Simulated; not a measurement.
# Ti2WC3: from a guess to a relaxed structure, part 2 of 3

The task: take a trial cell of Ti2WC3 to zero force and stress.

DFT PBE, scalar-relativistic, plane waves, PAW. Earlier steps stand in the parts before.

## (4) Spin check on a coarse mesh

Contents of input.yaml:

```yaml
crystal:
  lattice:
    - [2.5903938338, 1.4955645773, 2.7663205539]
    - [-2.5903938338, 1.4955645773, 2.7663205539]
    - [0.0, -2.9911291545, 2.7663205539]
  atoms:
    - { symbol: Ti, position: [0.6691235307, 0.6691235307, 0.6691235307], spin: 1.0 }
    - { symbol: Ti, position: [0.3308764693, 0.3308764693, 0.3308764693], spin: 1.0 }
    - { symbol: W, position: [0.0, 0.0, 0.0] }
    - { symbol: C, position: [0.1495650889, 0.8504349111, 0.5] }
    - { symbol: C, position: [0.8504349111, 0.5, 0.1495650889] }
    - { symbol: C, position: [0.5, 0.1495650889, 0.8504349111] }
basis:
  ecutwfc: 420
kpoints:
  mp_grid: { grid: [6, 6, 6] }
hamiltonian:
  xc: pbe
scf:
  occupations: { method: gaussian, width: 0.1 }
  lower_state_search: "off"
output:
  forces: true
  stress: true
  eigenvalues: true
  populations: true
magnetization:
  spin_polarized: true
```

Command:

```bash
dft run input.yaml --threads 1 --pin off --max-ram 2560MiB --backend cpu --events-out ev --progress --plain --runs-dir out
```

Standard output, shortened:

```text
[...]
SCF converged after 18 iterations
Magnetization: 0.0000 μB (25.0000 up, 25.0000 down)
Absolute magnetization: 0.0000 μB (∫|ρ↑−ρ↓|, with the PAW one-centre terms)
Spin contamination: 0.0000 ħ² per cell (⟨S²⟩ above its minimum at these occupations)
[...]
        0.000000       0.000000      -0.001653
  P = ⅓ Tr σ = -0.0216 GPa (-0.216 kbar)
--- Band table (eV; the first three rows and the last of 64) ---
[...]
--- Löwdin populations: 6 sites ---
  site symbol       q [e]    m [muB]
     0     Ti     11.2098     0.0000
     1     Ti     11.2098     0.0000
     2      W     13.0843     0.0000
     3      C      4.7716     0.0000
     4      C      4.7716     0.0000
     5      C      4.7716     0.0000
  spilling = 0.003628 (of n_electrons = 50.000000)
```

Wall time 27 s (1 thread of Intel Xeon Platinum 8259CL at 2.50GHz (Skylake/Cascade Lake), shared host); peak memory 0.44 GiB.

By site:

| atom | Löwdin electrons |
| --- | --- |
| Ti1 | 11.21 |
| Ti2 | 11.21 |
| W3 | 13.08 |
| C4 | 4.77 |
| C5 | 4.77 |
| C6 | 4.77 |

The Löwdin counts miss 0.18 of the 50 electrons, which the atomic orbitals do not span, so they are no charges.

The same cell is solved with trial moments on Ti. The largest site moment that stays is 0.00 μB and the cell's total 0.00 μB. The workflow keeps spin only above 0.25 μB on a site, so the next run goes without spin.

## (5) Relaxation on the finer mesh

The end of the coarse run is made exact in the group found at a tolerance of 0.06 Å and reduced to its primitive cell.

Contents of input.yaml:

```yaml
crystal:
  lattice:
    - [2.5903938338, 1.4955645773, 2.7663205539]
    - [-2.5903938338, 1.4955645773, 2.7663205539]
    - [0.0, -2.9911291545, 2.7663205539]
  atoms:
    - { symbol: Ti, position: [0.6691235307, 0.6691235307, 0.6691235307] }
    - { symbol: Ti, position: [0.3308764693, 0.3308764693, 0.3308764693] }
    - { symbol: W, position: [0.0, 0.0, 0.0] }
    - { symbol: C, position: [0.1495650889, 0.8504349111, 0.5] }
    - { symbol: C, position: [0.8504349111, 0.5, 0.1495650889] }
    - { symbol: C, position: [0.5, 0.1495650889, 0.8504349111] }
basis:
  ecutwfc: 420
kpoints:
  mp_grid: { grid: [12, 12, 12] }
hamiltonian:
  xc: pbe
scf:
  occupations: { method: gaussian, width: 0.1 }
output:
  forces: true
  stress: true
  eigenvalues: true
relax:
  adjacent_minimum: "off"
  f_tol: 0.01
  max_steps: 80
  cell: { stress_tol: 0.05 }
```

Command:

```bash
dft run input.yaml --threads 1 --pin off --max-ram 2560MiB --backend cpu --events-out ev --progress --plain --runs-dir out
```

Standard output:

```text
Warning: RAYON_NUM_THREADS=1 ignored (pool sized by the plan → 1); use --threads N
[... 10 set-up lines as earlier in the session ...]
Crystal: 6 atoms, lattice volume = 64.302 Å³
Basis set: ecut = 420 eV, 1233 PW (Γ), exchange–correlation on 60×60×60 points (8 copies of the dense FFT grid, shifted against one another)
Bands: 31, of which v1, the nominal top of the filled ones, is band 25 counted from 1 (24 counted from 0)
[... 1 set-up line as earlier in the session ...]
Space group: R32 (ITA 155), of the structure as read, at distance tolerance 4.0e-5 Å
k-points: 189 of 1728 (time reversal used)
[... 10 set-up lines as earlier in the session ...]
SCF iter   1: F=—  HF=-16137.487832 eV  |F-HF|=—  |Δ(HF+E_count)|=         —  Δρ=1.12e-2  dr2=6.25e-2  ethr=1.77e-3  ⟨swp⟩=4.1  Hψ=23743  notcnv=0
preconditioner: auto → Kerker (q_TF=auto, 2.616 Å⁻¹)  [metal: Δε(μ)=0.001 eV  Ē_g=6.559 eV  σ=0.100 eV  W_gap=0.00  n_scr=20 (ndim 8)  ℏωp=23.6 eV  f_vac=0.000  D(μ)=5.11/eV (n_scr^D=62)]
SCF iter   2: F=—  HF=-16137.482783 eV  |F-HF|=—  |Δ(HF+E_count)|=   5.05e-3  Δρ=6.34e-3  dr2=2.07e-2  ethr=1.25e-4  ⟨swp⟩=1.7  Hψ=7582  notcnv=0  defer=42
SCF iter   3: F=—  HF=-16137.481479 eV  |F-HF|=—  |Δ(HF+E_count)|=   1.30e-3  Δρ=1.37e-3  dr2=1.30e-3  ethr=4.14e-5  ⟨swp⟩=2.7  Hψ=8254  notcnv=0  defer=42
SCF iter   4: F=—  HF=-16137.481419 eV  |F-HF|=—  |Δ(HF+E_count)|=   6.04e-5  Δρ=3.48e-4  dr2=7.39e-5  ethr=2.61e-6  ⟨swp⟩=2.6  Hψ=9244  notcnv=0  defer=42
SCF iter   5: F=—  HF=-16137.481425 eV  |F-HF|=—  |Δ(HF+E_count)|=   6.64e-6  Δρ=6.71e-5  dr2=1.66e-6  ethr=1.48e-7  ⟨swp⟩=2.1  Hψ=7508  notcnv=0  defer=44
SCF iter   6: F=-16137.481426 eV  HF=-16137.481426 eV  |F-HF|=7.56e-9  |Δ(HF+E_count)|=   6.25e-7  Δρ=1.24e-5  dr2=7.88e-8  ethr=2.00e-10  ⟨swp⟩=6.0  Hψ=26246  notcnv=0
SCF 1 converged in 6 iterations: F = -16137.481426 eV  dr2 = 7.88e-8
relax step   1: F+E_penalty+E_count = -16137.48142605 eV  Δ(F+E_penalty+E_count) = +0.000e0 eV  max|allowed force component| = 6.607e-2 eV/Å  Δτ_max = 0.0000 Å  P = -0.012 GPa  Ω = 64.302 Å³  (6 SCF iters, dr2 threshold 1.00e-7 eV, accepted)
Crystal: 6 atoms, lattice volume = 64.256 Å³
[... 2 set-up lines as earlier in the session ...]
iter 1 solved again at ethr=4.77e-7 eV; its pass at ethr=3.10e-3 eV (dr2=2.38e-4 eV) is discarded
SCF iter   1: F=—  HF=-16137.481841 eV  |F-HF|=—  |Δ(HF+E_count)|=         —  Δρ=4.73e-4  dr2=2.42e-4  ethr=4.77e-7  ⟨swp⟩=2.0  Hψ=29152  notcnv=0
preconditioner: auto → Kerker (q_TF=auto, 2.617 Å⁻¹)  [metal: Δε(μ)=0.004 eV  Ē_g=6.578 eV  σ=0.100 eV  W_gap=0.02  n_scr=20 (ndim 8)  ℏωp=23.6 eV  f_vac=0.000  D(μ)=5.21/eV (n_scr^D=62)]
SCF iter   2: F=—  HF=-16137.481797 eV  |F-HF|=—  |Δ(HF+E_count)|=   4.45e-5  Δρ=2.60e-4  dr2=8.03e-5  ethr=4.77e-7  ⟨swp⟩=1.0  Hψ=5859  notcnv=0
SCF iter   3: F=—  HF=-16137.481771 eV  |F-HF|=—  |Δ(HF+E_count)|=   2.59e-5  Δρ=5.03e-5  dr2=3.42e-6  ethr=1.61e-7  ⟨swp⟩=2.0  Hψ=8061  notcnv=0
iter 4 did not close the SCF: its close was put off for the readings that it lacked (scf_convergence_deferred on its scf_iter line)
SCF iter   4: F=-16137.481770 eV  HF=-16137.481770 eV  |F-HF|=4.56e-8  |Δ(HF+E_count)|=   9.23e-7  Δρ=1.79e-5  dr2=1.58e-7  ethr=6.84e-9  ⟨swp⟩=2.0  Hψ=7993  notcnv=0
iter 5 did not close the SCF: its close was put off for the readings that it lacked (scf_convergence_deferred on its scf_iter line)
SCF iter   5: F=-16137.481770 eV  HF=-16137.481770 eV  |F-HF|=6.18e-10  |Δ(HF+E_count)|=   1.88e-8  Δρ=3.53e-6  dr2=4.99e-9  ethr=3.16e-10  ⟨swp⟩=2.0  Hψ=8649  notcnv=0
SCF iter   6: F=-16137.481770 eV  HF=-16137.481770 eV  |F-HF|=9.64e-11  |Δ(HF+E_count)|=  5.37e-10  Δρ=7.78e-7  dr2=2.08e-10  ethr=9.98e-12  ⟨swp⟩=1.0  Hψ=15804  notcnv=0
SCF 2 converged in 6 iterations: F = -16137.481770 eV  dr2 = 2.08e-10
relax step   2: F+E_penalty+E_count = -16137.48177009 eV  Δ(F+E_penalty+E_count) = -3.440e-4 eV  max|allowed force component| = 3.245e-2 eV/Å  Δτ_max = 0.0020 Å  P = +0.040 GPa  Ω = 64.256 Å³  energy of the carried Pulay correction = +7.583e-5 eV  (6 SCF iters, dr2 threshold 2.73e-7 eV, accepted)
Crystal: 6 atoms, lattice volume = 64.231 Å³
iter 1 solved again at ethr=1.50e-6 eV; its pass at ethr=3.10e-3 eV (dr2=7.49e-4 eV) is discarded
SCF iter   1: F=—  HF=-16137.482333 eV  |F-HF|=—  |Δ(HF+E_count)|=         —  Δρ=8.21e-4  dr2=7.43e-4  ethr=1.50e-6  ⟨swp⟩=1.0  Hψ=24579  notcnv=0
preconditioner: auto → Kerker (q_TF=auto, 2.617 Å⁻¹)  [metal: Δε(μ)=0.005 eV  Ē_g=6.579 eV  σ=0.100 eV  W_gap=0.03  n_scr=20 (ndim 8)  ℏωp=23.6 eV  f_vac=0.000  D(μ)=5.28/eV (n_scr^D=62)]
SCF iter   2: F=—  HF=-16137.482204 eV  |F-HF|=—  |Δ(HF+E_count)|=   1.30e-4  Δρ=4.59e-4  dr2=2.63e-4  ethr=1.49e-6  ⟨swp⟩=1.0  Hψ=5859  notcnv=0
SCF iter   3: F=—  HF=-16137.482126 eV  |F-HF|=—  |Δ(HF+E_count)|=   7.71e-5  Δρ=7.29e-5  dr2=4.23e-6  ethr=5.25e-7  ⟨swp⟩=2.0  Hψ=8155  notcnv=0
SCF iter   4: F=—  HF=-16137.482126 eV  |F-HF|=—  |Δ(HF+E_count)|=   2.28e-7  Δρ=1.93e-5  dr2=2.12e-7  ethr=8.46e-9  ⟨swp⟩=2.0  Hψ=8644  notcnv=0
iter 5 did not close the SCF: its close was put off for the readings that it lacked (scf_convergence_deferred on its scf_iter line)
SCF iter   5: F=-16137.482126 eV  HF=-16137.482126 eV  |F-HF|=3.63e-9  |Δ(HF+E_count)|=   4.39e-9  Δρ=4.52e-6  dr2=1.00e-8  ethr=4.24e-10  ⟨swp⟩=2.5  Hψ=9524  notcnv=0
SCF iter   6: F=-16137.482126 eV  HF=-16137.482126 eV  |F-HF|=7.28e-11  |Δ(HF+E_count)|=  9.73e-10  Δρ=1.35e-6  dr2=8.12e-10  ethr=2.00e-11  ⟨swp⟩=2.1  Hψ=16823  notcnv=0
SCF 3 converged in 6 iterations: F = -16137.482126 eV  dr2 = 8.12e-10
relax step   3: F+E_penalty+E_count = -16137.48212624 eV  Δ(F+E_penalty+E_count) = -3.561e-4 eV  max|allowed force component| = 1.137e-2 eV/Å  Δτ_max = 0.0029 Å  P = +0.052 GPa  Ω = 64.231 Å³  energy of the carried Pulay correction = +1.161e-4 eV  (6 SCF iters, dr2 threshold 1.19e-7 eV, accepted)
Crystal: 6 atoms, lattice volume = 64.240 Å³
iter 1 solved again at ethr=1.53e-7 eV; its pass at ethr=3.10e-3 eV (dr2=7.63e-5 eV) is discarded
SCF iter   1: F=—  HF=-16137.482165 eV  |F-HF|=—  |Δ(HF+E_count)|=         —  Δρ=2.72e-4  dr2=7.69e-5  ethr=1.53e-7  ⟨swp⟩=1.1  Hψ=24617  notcnv=0
preconditioner: auto → Kerker (q_TF=auto, 2.617 Å⁻¹)  [metal: Δε(μ)=0.006 eV  Ē_g=6.578 eV  σ=0.100 eV  W_gap=0.03  n_scr=20 (ndim 8)  ℏωp=23.6 eV  f_vac=0.000  D(μ)=5.30/eV (n_scr^D=62)]
SCF iter   2: F=—  HF=-16137.482150 eV  |F-HF|=—  |Δ(HF+E_count)|=   1.55e-5  Δρ=1.54e-4  dr2=2.80e-5  ethr=1.53e-7  ⟨swp⟩=1.0  Hψ=5859  notcnv=0
SCF iter   3: F=—  HF=-16137.482139 eV  |F-HF|=—  |Δ(HF+E_count)|=   1.03e-5  Δρ=2.43e-5  dr2=4.23e-7  ethr=5.60e-8  ⟨swp⟩=2.0  Hψ=8208  notcnv=0
SCF iter   4: F=—  HF=-16137.482139 eV  |F-HF|=—  |Δ(HF+E_count)|=   1.35e-7  Δρ=6.06e-6  dr2=1.82e-8  ethr=8.46e-10  ⟨swp⟩=2.0  Hψ=8577  notcnv=0
iter 5 did not close the SCF: its close was put off for the readings that it lacked (scf_convergence_deferred on its scf_iter line)
SCF iter   5: F=-16137.482139 eV  HF=-16137.482139 eV  |F-HF|=2.26e-10  |Δ(HF+E_count)|=  1.40e-10  Δρ=1.39e-6  dr2=9.67e-10  ethr=3.64e-11  ⟨swp⟩=2.0  Hψ=9298  notcnv=0
SCF iter   6: F=-16137.482139 eV  HF=-16137.482139 eV  |F-HF|=2.55e-11  |Δ(HF+E_count)|=  2.20e-10  Δρ=3.89e-7  dr2=8.02e-11  ethr=1.93e-12  ⟨swp⟩=1.9  Hψ=15248  notcnv=0
SCF 4 converged in 6 iterations: F = -16137.482139 eV  dr2 = 8.02e-11
relax step   4: F+E_penalty+E_count = -16137.48213915 eV  Δ(F+E_penalty+E_count) = -1.291e-5 eV  max|allowed force component| = 1.621e-3 eV/Å  Δτ_max = 0.0012 Å  P = -0.020 GPa  Ω = 64.240 Å³  energy of the carried Pulay correction = +1.014e-4 eV  (6 SCF iters, dr2 threshold 1.50e-8 eV, accepted)
Initial wavefunctions: pseudopotential atomic-orbital guess (no wavefunctions were taken with the density)
iter 1 solved again at ethr=1.17e-8 eV; its pass at ethr=3.10e-3 eV (dr2=5.87e-6 eV) is discarded
SCF iter   1: F=—  HF=-16137.482034 eV  |F-HF|=—  |Δ(HF+E_count)|=         —  Δρ=4.61e-6  dr2=2.35e-9  ethr=1.17e-8  ⟨swp⟩=3.9  Hψ=41393  notcnv=0
preconditioner: auto → Kerker (q_TF=auto, 2.617 Å⁻¹)  [metal: Δε(μ)=0.006 eV  Ē_g=6.578 eV  σ=0.100 eV  W_gap=0.04  n_scr=20 (ndim 8)  ℏωp=23.6 eV  f_vac=0.000  D(μ)=5.30/eV (n_scr^D=62)]
SCF iter   2: F=—  HF=-16137.482031 eV  |F-HF|=—  |Δ(HF+E_count)|=   2.84e-6  Δρ=2.47e-6  dr2=5.34e-10  ethr=4.71e-12  ⟨swp⟩=3.0  Hψ=11967  notcnv=0
iter 3 did not close the SCF: its close was put off for the readings that it lacked (scf_convergence_deferred on its scf_iter line)
SCF iter   3: F=-16137.482031 eV  HF=-16137.482031 eV  |F-HF|=2.55e-11  |Δ(HF+E_count)|=   1.37e-9  Δρ=4.18e-7  dr2=1.88e-11  ethr=1.07e-12  ⟨swp⟩=2.0  Hψ=8315  notcnv=0
iter 4 did not close the SCF: its close was put off for the readings that it lacked (scf_convergence_deferred on its scf_iter line)
SCF iter   4: F=-16137.482031 eV  HF=-16137.482031 eV  |F-HF|=1.82e-12  |Δ(HF+E_count)|=  2.73e-11  Δρ=7.68e-8  dr2=1.37e-12  ethr=1.00e-12  ⟨swp⟩=1.0  Hψ=5859  notcnv=0
iter 5 did not close the SCF: its close was put off for the readings that it lacked (scf_convergence_deferred on its scf_iter line)
SCF iter   5: F=-16137.482031 eV  HF=-16137.482031 eV  |F-HF|=1.82e-12  |Δ(HF+E_count)|=  7.28e-12  Δρ=1.38e-8  dr2=9.23e-14  ethr=1.00e-12  ⟨swp⟩=1.0  Hψ=5859  notcnv=0
iter 6 did not close the SCF: its close was put off for the readings that it lacked (scf_convergence_deferred on its scf_iter line)
SCF iter   6: F=-16137.482031 eV  HF=-16137.482031 eV  |F-HF|=3.64e-12  |Δ(HF+E_count)|=  1.82e-12  Δρ=5.48e-9  dr2=1.31e-14  ethr=1.00e-12  ⟨swp⟩=1.0  Hψ=5859  notcnv=0
SCF iter   7: F=-16137.482031 eV  HF=-16137.482031 eV  |F-HF|=3.64e-12  |Δ(HF+E_count)|=  1.82e-12  Δρ=1.26e-9  dr2=9.72e-16  ethr=1.00e-12  ⟨swp⟩=1.3  Hψ=12545  notcnv=0
SCF 5 converged in 7 iterations: F = -16137.482031 eV  dr2 = 9.72e-16
relax step   5: F+E_penalty+E_count = -16137.48203089 eV  Δ(F+E_penalty+E_count) = +1.083e-4 eV  max|allowed force component| = 1.623e-3 eV/Å  Δτ_max = 0.0000 Å  P = -0.022 GPa  Ω = 64.240 Å³  stress off target by 3.23e-2 GPa  SCF on the basis re-selected at this cell (its energy is not comparable with the rows above)  (7 SCF iters)
basis re-selected at this cell: Δ(F+E_penalty+E_count) = +1.083e-4 eV, ΔP = -0.002 GPa vs the last step (what re-selecting the basis moved, of the pressure what is left beyond the Pulay correction that the steps carried, after the strain that the cell walked since its last selection, with what the two solves' SCF thresholds leave and, on support functions, any second-order correction that the steps lacked; it is no measure of the basis error at this ecutwfc). This SCF's stress stands 3.23e-2 GPa from its target on what of the cell is left free (relax.cell.stress_tol is 5.00e-2 GPa) and its largest allowed force component is 1.62e-3 eV/Å (relax.f_tol is 1.00e-2 eV/Å): within both
SCF converged after 7 iterations
Free energy (F): -16137.482031 eV
Harris-Foulkes:  -16137.482031 eV  (|F-HF|=3.64e-12)
Internal energy: -16137.455546 eV  (E = F + TS)
E sigma→0 (E₀):  -16137.468788 eV
Entropy (-TS):   -0.026485 eV (-4.414 meV/atom)
Fermi energy:    15.859956 eV
--- Per-component energies (eV) ---
  E_band       = -320.944304
  E_kinetic    = 1263.709514
  E_local      = -2372.059402  (includes V_loc(G=0)·N_el)
  E_nonlocal   = 92.450402
  E_hartree    = 921.728323
  E_xc         = -609.000817
  E_vxc        = -665.475674  (∫ρ·V_xc dr)
  E_paw        = -10952.613638  (= ΣΔE_a)
  E_vpaw       = -483.026007  (= ΣTr[D̂ρ^β])
  E_aug_tail   = 0.000216  (compensation charges beyond the density's cutoff)
  E_ewald      = -4481.670144
  E_smearing   = -0.026485  (= −TS)
  E_closure    = 0.000000  (closes the sum)
  Σ components = -16137.482031   (vs F -16137.482031, Δ=0.00e0)
--- Forces (eV/Å), atoms counted from 1 ---
  atom   1  Ti     0.00000000     0.00000000     0.00162255
  atom   2  Ti     0.00000000    -0.00000000    -0.00162255
  atom   3  W      0.00000000     0.00000000    -0.00000000
  atom   4  C      0.00065287     0.00000000    -0.00000000
  atom   5  C     -0.00032643    -0.00056540     0.00000000
  atom   6  C     -0.00032643     0.00056540    -0.00000000
  max |Σ_I F_I| component: 1.04e-15 eV/Å
--- Stress (GPa, compression-positive) ---
       -0.016901       0.000000       0.000000
        0.000000      -0.016901      -0.000000
        0.000000      -0.000000      -0.032340
  P = ⅓ Tr σ = -0.0220 GPa (-0.220 kbar)
--- Band table (eV; the first three rows and the last of 189) ---
  k-point 0: bands = ["-58.1159", "-40.5875", "-40.5068", "-22.4590", "-22.4590", "-22.3096", "-17.0154", "-17.0154", "-16.8353", "-16.8353", "-16.8239", "-16.5994", "2.9587", "6.2422", "6.2422", "10.8456", "10.8456", "12.0092", "12.0092", "13.2532", "13.7073", "13.7073", "13.7990", "14.4729", "16.3602", "16.3602", "17.1787", "19.1032", "19.1032", "19.3581", "19.3806"]
  k-point 1: bands = ["-58.1159", "-40.5866", "-40.5077", "-22.4595", "-22.4590", "-22.3103", "-17.0158", "-17.0137", "-16.8382", "-16.8347", "-16.8241", "-16.6000", "3.0232", "6.2102", "6.2419", "10.7321", "11.0088", "11.8290", "12.2250", "13.1688", "13.6110", "13.7538", "13.8347", "14.5218", "16.3248", "16.3637", "17.0145", "19.0462", "19.2182", "19.2882", "19.5842"]
  k-point 2: bands = ["-58.1159", "-40.5840", "-40.5101", "-22.4610", "-22.4590", "-22.3119", "-17.0165", "-17.0101", "-16.8455", "-16.8334", "-16.8249", "-16.6016", "3.2115", "6.1280", "6.2196", "10.7145", "11.1712", "11.6692", "12.4438", "13.0541", "13.3906", "13.8732", "13.9194", "14.5723", "16.2224", "16.3412", "16.6643", "18.8778", "19.3178", "19.5176", "19.8329"]
  k-point 188: bands = ["-58.1154", "-40.5529", "-40.5386", "-22.4741", "-22.4741", "-22.3399", "-17.0557", "-17.0557", "-16.8843", "-16.8127", "-16.8127", "-16.5700", "6.2667", "6.2667", "6.3512", "9.0818", "11.1556", "11.5077", "11.5077", "12.9670", "13.0178", "13.0178", "14.9881", "14.9881", "16.2560", "16.2560", "16.9002", "16.9002", "18.4596", "18.4712", "19.6389"]
--- Relaxed structure (4 steps of the walk, 4 accepted, 1 SCFs on fresh bases) ---
  F+E_penalty+E_count = -16137.48203089 eV   max|allowed force component| = 1.623e-3 eV/Å   (the final SCF, on the basis selected at the relaxed cell)
  cell:  # Å, volume = 64.2401 Å³
    - [2.5892276984023783, 1.4948913086825137, 2.7661450310904403]
    - [-2.5892276984023783, 1.4948913086825137, 2.7661450310904403]
    - [2.6839614538986494e-34, -2.9897826173150306, 2.76614503111746]
  atoms:
    - { symbol: Ti, position: [0.6684588284165623, 0.6684588284165623, 0.6684588284165625] }
    - { symbol: Ti, position: [0.3315411715834375, 0.3315411715834375, 0.3315411715834375] }
    - { symbol: W, position: [1.2246066766579079e-20, 1.224606676657898e-20, -1.7959977965348234e-20] }
    - { symbol: C, position: [0.15048711689175137, 0.8495128831082486, 0.49999999999999994] }
    - { symbol: C, position: [0.8495128831082485, 0.49999999999999983, 0.15048711689175132] }
    - { symbol: C, position: [0.5000000000000001, 0.15048711689175143, 0.8495128831082487] }
```

Wall time 2.8 min (1 thread of Intel Xeon Platinum 8259CL at 2.50GHz (Skylake/Cascade Lake), shared host); peak memory 0.65 GiB.

The steps of the relaxation:

```
step  E - E(step 1) (eV/cell)  largest force component (eV/Å)  pressure (GPa)  volume (Å³)
   1                   0.0000                          0.0661           -0.01        64.30
   2                  -0.0003                          0.0325            0.04        64.26
   3                  -0.0007                          0.0114            0.05        64.23
   4                  -0.0007                          0.0016           -0.02        64.24
   5                  -0.0006                          0.0016           -0.02        64.24
```

Step 1 is the start. Step 5 repeats the geometry before it on a plane-wave basis chosen anew for that cell, so its energy need not be comparable with the rows above.

Lengths and angles in the start's conventional setting:

|  | before | after | change |
| --- | --- | --- | --- |
| a (Å) | 5.181 | 5.178 | 0.0 % |
| b (Å) | 5.181 | 5.178 | 0.0 % |
| c (Å) | 8.299 | 8.298 | 0.0 % |
| volume (Å³/atom) | 10.72 | 10.71 | -0.1 % |
| shortest distance (Å) | 2.167 | 2.171 | +0.2 % |
| space group (0.01 Å) | R32 | R32 | same |

The run keeps the 6 symmetry operations of the start, so it could not have lowered the symmetry.

## (6) The same system, input altered

Contents of input.yaml:

```yaml
crystal:
  lattice:
    - [2.5892276984, 1.4948913087, 2.7661450311]
    - [-2.5892276984, 1.4948913087, 2.7661450311]
    - [0.0, -2.9897826173, 2.7661450311]
  atoms:
    - { symbol: Ti, position: [0.6684588284, 0.6684588284, 0.6684588284] }
    - { symbol: Ti, position: [0.3315411716, 0.3315411716, 0.3315411716] }
    - { symbol: W, position: [0.0, 0.0, 0.0] }
    - { symbol: C, position: [0.1504871169, 0.8495128831, 0.5] }
    - { symbol: C, position: [0.8495128831, 0.5, 0.1504871169] }
    - { symbol: C, position: [0.5, 0.1504871169, 0.8495128831] }
basis:
  ecutwfc: 420
kpoints:
  mp_grid: { grid: [12, 12, 12] }
hamiltonian:
  xc: pbe
scf:
  occupations: { method: fixed }
  max_iter: 75
output:
  forces: true
  eigenvalues: true
  stress: true
```

Command:

```bash
dft run input.yaml --threads 1 --pin off --max-ram 2560MiB --backend cpu --events-out ev --progress --plain --runs-dir out
```

Standard output, shortened:

```text
Warning: RAYON_NUM_THREADS=1 ignored (pool sized by the plan → 1); use --threads N
[...]
[... 5 set-up lines as earlier in the session ...]
[...]
Crystal: 6 atoms, lattice volume = 64.240 Å³
Basis set: ecut = 420 eV, 1233 PW (Γ), exchange–correlation on 60×60×60 points (8 copies of the dense FFT grid, shifted against one another)
[...]
WARN: a fill by count may have filled part of one level: at k-index 0 the highest filled band, 16.367053 eV, and the lowest empty band, 16.367053 eV, stand 7.105e-15 eV apart, within the solve's uncertainty, 3.162e-4 eV. If they are one level, whatever splits it, however little, can move [...]
Fermi energy:    16.368927 eV
[...]
--- Forces (eV/Å), atoms counted from 1 ---
  atom   1  Ti    -0.00000000     0.00000000     0.49012075
  atom   2  Ti    -0.00000000    -0.00000000    -0.49012075
  atom   3  W     -0.00000000     0.00000000     0.00000000
  atom   4  C     -0.25303834     0.00000000     0.00000000
  atom   5  C      0.12651917     0.21913763    -0.00000000
  atom   6  C      0.12651917    -0.21913763     0.00000000
[...]
--- Stress (GPa, compression-positive) ---
        0.186343       0.000000       0.000000
        0.000000       0.186343       0.000000
        0.000000       0.000000       0.985870
  P = ⅓ Tr σ = 0.4529 GPa (4.529 kbar)
--- Band table (eV; the first three rows and the last of 189) ---
[...]
```

Wall time 43 s (1 thread of Intel Xeon Platinum 8259CL at 2.50GHz (Skylake/Cascade Lake), shared host); peak memory 0.6 GiB.

[end of part 2 of 3]
